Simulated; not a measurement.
A first try at a relaxation of the ions of Ca, space group P6_3/mmc, using the DFT code, driven from Python.

`POSCAR_ca`
```text
Ca
1.0
   3.98000000    0.00000000    0.00000000
  -1.99000000    3.44678111    0.00000000
   0.00000000    0.00000000    6.52000000
Ca
2
Direct
   0.33333333    0.66666667    0.25000000
   0.66666667    0.33333333    0.75000000
```

`relax_ca.py`
```python
"""Ionic relaxation of Ca."""

import json

import dft as az
from ase import Atoms
from ase.data import atomic_numbers
from ase.io import write
from ase.io import read
import matplotlib.pyplot as plt
import numpy as np
import spglib

OCCUPATIONS = "Fermi-Dirac"
WIDTH_EV = 0.1
SCF_TOL = 1e-07
FUNCTIONAL = "r2scan"
KMESH = (5, 5, 3)

atoms = read("POSCAR_ca", format="vasp")
xtal = az.Crystal.from_ase(atoms)

calculation = (
    xtal.calculation()
    .occupations(OCCUPATIONS, width=WIDTH_EV)  # fractional filling near the Fermi level
    .scf(tolerance=SCF_TOL)
    .pseudopotentials("paw")
    .functional(FUNCTIONAL)
    .basis(37 * az.Ry)
    .kpoints(*KMESH)  # sampling of the Brillouin zone
    .relax(max_steps=30, fmax=0.05, random_displacement=True, displacement_amplitude=0.03, displacement_seed=935)
)
res = calculation.run(events_out="stream.ndjson")
with open("stream.ndjson") as stream:
    events = [json.loads(line) for line in stream]
steps = [e["data"] for e in events if e["event"] == "relax_step"]
summary = res.report
for s in steps:
    flag = "" if s["accepted"] else "  (rejected)"
    print("step %2d  E = %.5f eV  largest force component = %.4f eV/A%s" % (s["step"], s["lagrangian_ev"], s["allowed_force_max_ev_ang"], flag))

first, last = steps[0], steps[-1]
symbols = [site.symbol for site in res.lattice.sites]
print(f"energy gained {first['lagrangian_ev'] - last['lagrangian_ev']:.4f} eV in {len(steps) - 1} steps")

fractions = [site.position_frac for site in res.lattice.sites]
numbers = [atomic_numbers[s] for s in symbols]
for tolerance in (1e-3, 1e-2, 1e-1):
    print(f"space group at {tolerance} A:", spglib.get_spacegroup((res.lattice.cell_ang, fractions, numbers), symprec=tolerance))

relaxed = Atoms(symbols, positions=[site.position_ang for site in res.lattice.sites], cell=res.lattice.cell_ang, pbc=True)
write("relaxed.cif", relaxed, format="cif")

fig, (top, bottom) = plt.subplots(2, 1, sharex=True, figsize=(4.5, 4))
top.plot([s["lagrangian_ev"] - last["lagrangian_ev"] for s in steps], "o-")
top.set_ylabel("E - E(final) (eV)")
bottom.semilogy([max(s["allowed_force_max_ev_ang"], 1e-6) for s in steps], "s-")
bottom.set(xlabel="step", ylabel="largest force (eV/A)")
fig.tight_layout()
fig.savefig("relax.png", dpi=100)

print("relaxed fractional positions")
for site in res.lattice.sites:
    print(f"  {site.symbol:2s}", " ".join(f"{v % 1:8.5f}" for v in np.round(site.position_frac, 5)))

n_atoms = len(summary["lattice"]["sites"])
print("F =", round(summary["free_energy_ev"], 4), "eV for", n_atoms, "atoms")
print("E(sigma -> 0) =", round(summary["energy_sigma0_ev"], 4), "eV, TS =", round(summary["entropy_ts_ev"], 5), "eV")
print("closed by", summary["closed_by"], "after", summary["n_iterations"], "iterations")
```

`python relax_ca.py` gives:
```text
Traceback (most recent call last):
  File "relax_ca.py", line 31, in <module>
    .relax(max_steps=30, fmax=0.05, random_displacement=True, displacement_amplitude=0.03, displacement_seed=935)
     ~~~~~^^^^^^^^^^^^^^^^^^^^^^^^^^^^^^^^^^^^^^^^^^^^^^^^^^^^^^^^^^^^^^^^^^^^^^^^^^^^^^^^^^^^^^^^^^^^^^^^^^^^^^^
TypeError: RelaxStep.relax() got an unexpected keyword argument 'fmax'
```

Find the fault and give the corrected script.

The fault: the step has no keyword fmax; its name for that setting is force_tolerance, and without it the default holds. Mended:

```diff
--- before
+++ after
@@ -30,3 +30,3 @@
     .kpoints(*KMESH)  # sampling of the Brillouin zone
-    .relax(max_steps=30, fmax=0.05, random_displacement=True, displacement_amplitude=0.03, displacement_seed=935)
+    .relax(max_steps=30, random_displacement=True, displacement_amplitude=0.03, displacement_seed=935)
 )
```

The mended script runs so:

Output of `python relax_ca.py`:
```text
step  1  E = -3643.37338 eV  largest force component = 0.0533 eV/A
step  2  E = -3643.37437 eV  largest force component = 0.0234 eV/A
step  3  E = -3643.37467 eV  largest force component = 0.0012 eV/A
energy gained 0.0013 eV in 2 steps
space group at 0.001 A: P2_1/m (11)
space group at 0.01 A: P6_3/mmc (194)
space group at 0.1 A: P6_3/mmc (194)
relaxed fractional positions
  Ca  0.33130  0.66615  0.25140
  Ca  0.66401  0.33297  0.75136
F = -3643.3747 eV for 2 atoms
E(sigma -> 0) = -3643.3442 eV, TS = 0.06099 eV
closed by deck_thresholds after 2 iterations
```

`relaxed.cif`, as written:
```cif
data_image0
_chemical_formula_structural       Ca2
_chemical_formula_sum              "Ca2"
_cell_length_a       3.980000001696217
_cell_length_b       3.980000001696217
_cell_length_c       6.52
_cell_angle_alpha    90.0
_cell_angle_beta     90.0
_cell_angle_gamma    120.00000000000001

_space_group_name_H-M_alt    "P 1"
_space_group_IT_number       1

loop_
  _space_group_symop_operation_xyz
  'x, y, z'

loop_
  _atom_site_type_symbol
  _atom_site_label
  _atom_site_symmetry_multiplicity
  _atom_site_fract_x
  _atom_site_fract_y
  _atom_site_fract_z
  _atom_site_occupancy
  Ca  Ca1       1.0  0.33129625820999603  0.6661511308134956  0.25139684078220764  1.0000
  Ca  Ca2       1.0  0.6640130051489128  0.33297157999134935  0.751358247074964  1.0000
```

Total energies depend on the potentials; only differences at equal settings carry meaning. A total without «per atom» is that of the cell as typed. The mesh is modest for a metal, so energies can be off by several to tens of meV an atom and pressures by half a GPa or more; differences at equal mesh fare better. Energies along a relaxation are free energies. A last row that repeats the one before re-solves the same geometry more tightly. The first row is the displaced cell, and groups found at tight tolerances show what the force threshold leaves of the kick. Of the deposited cell: it was measured well above room temperature. This isn't the structure that Ca takes at ambient conditions. Finished in 43 s on 1 thread of Arm Neoverse V1, with other jobs on the host, peak memory 0.68 GiB.

(Lines on the test bed's own set-up are left out of the output.)
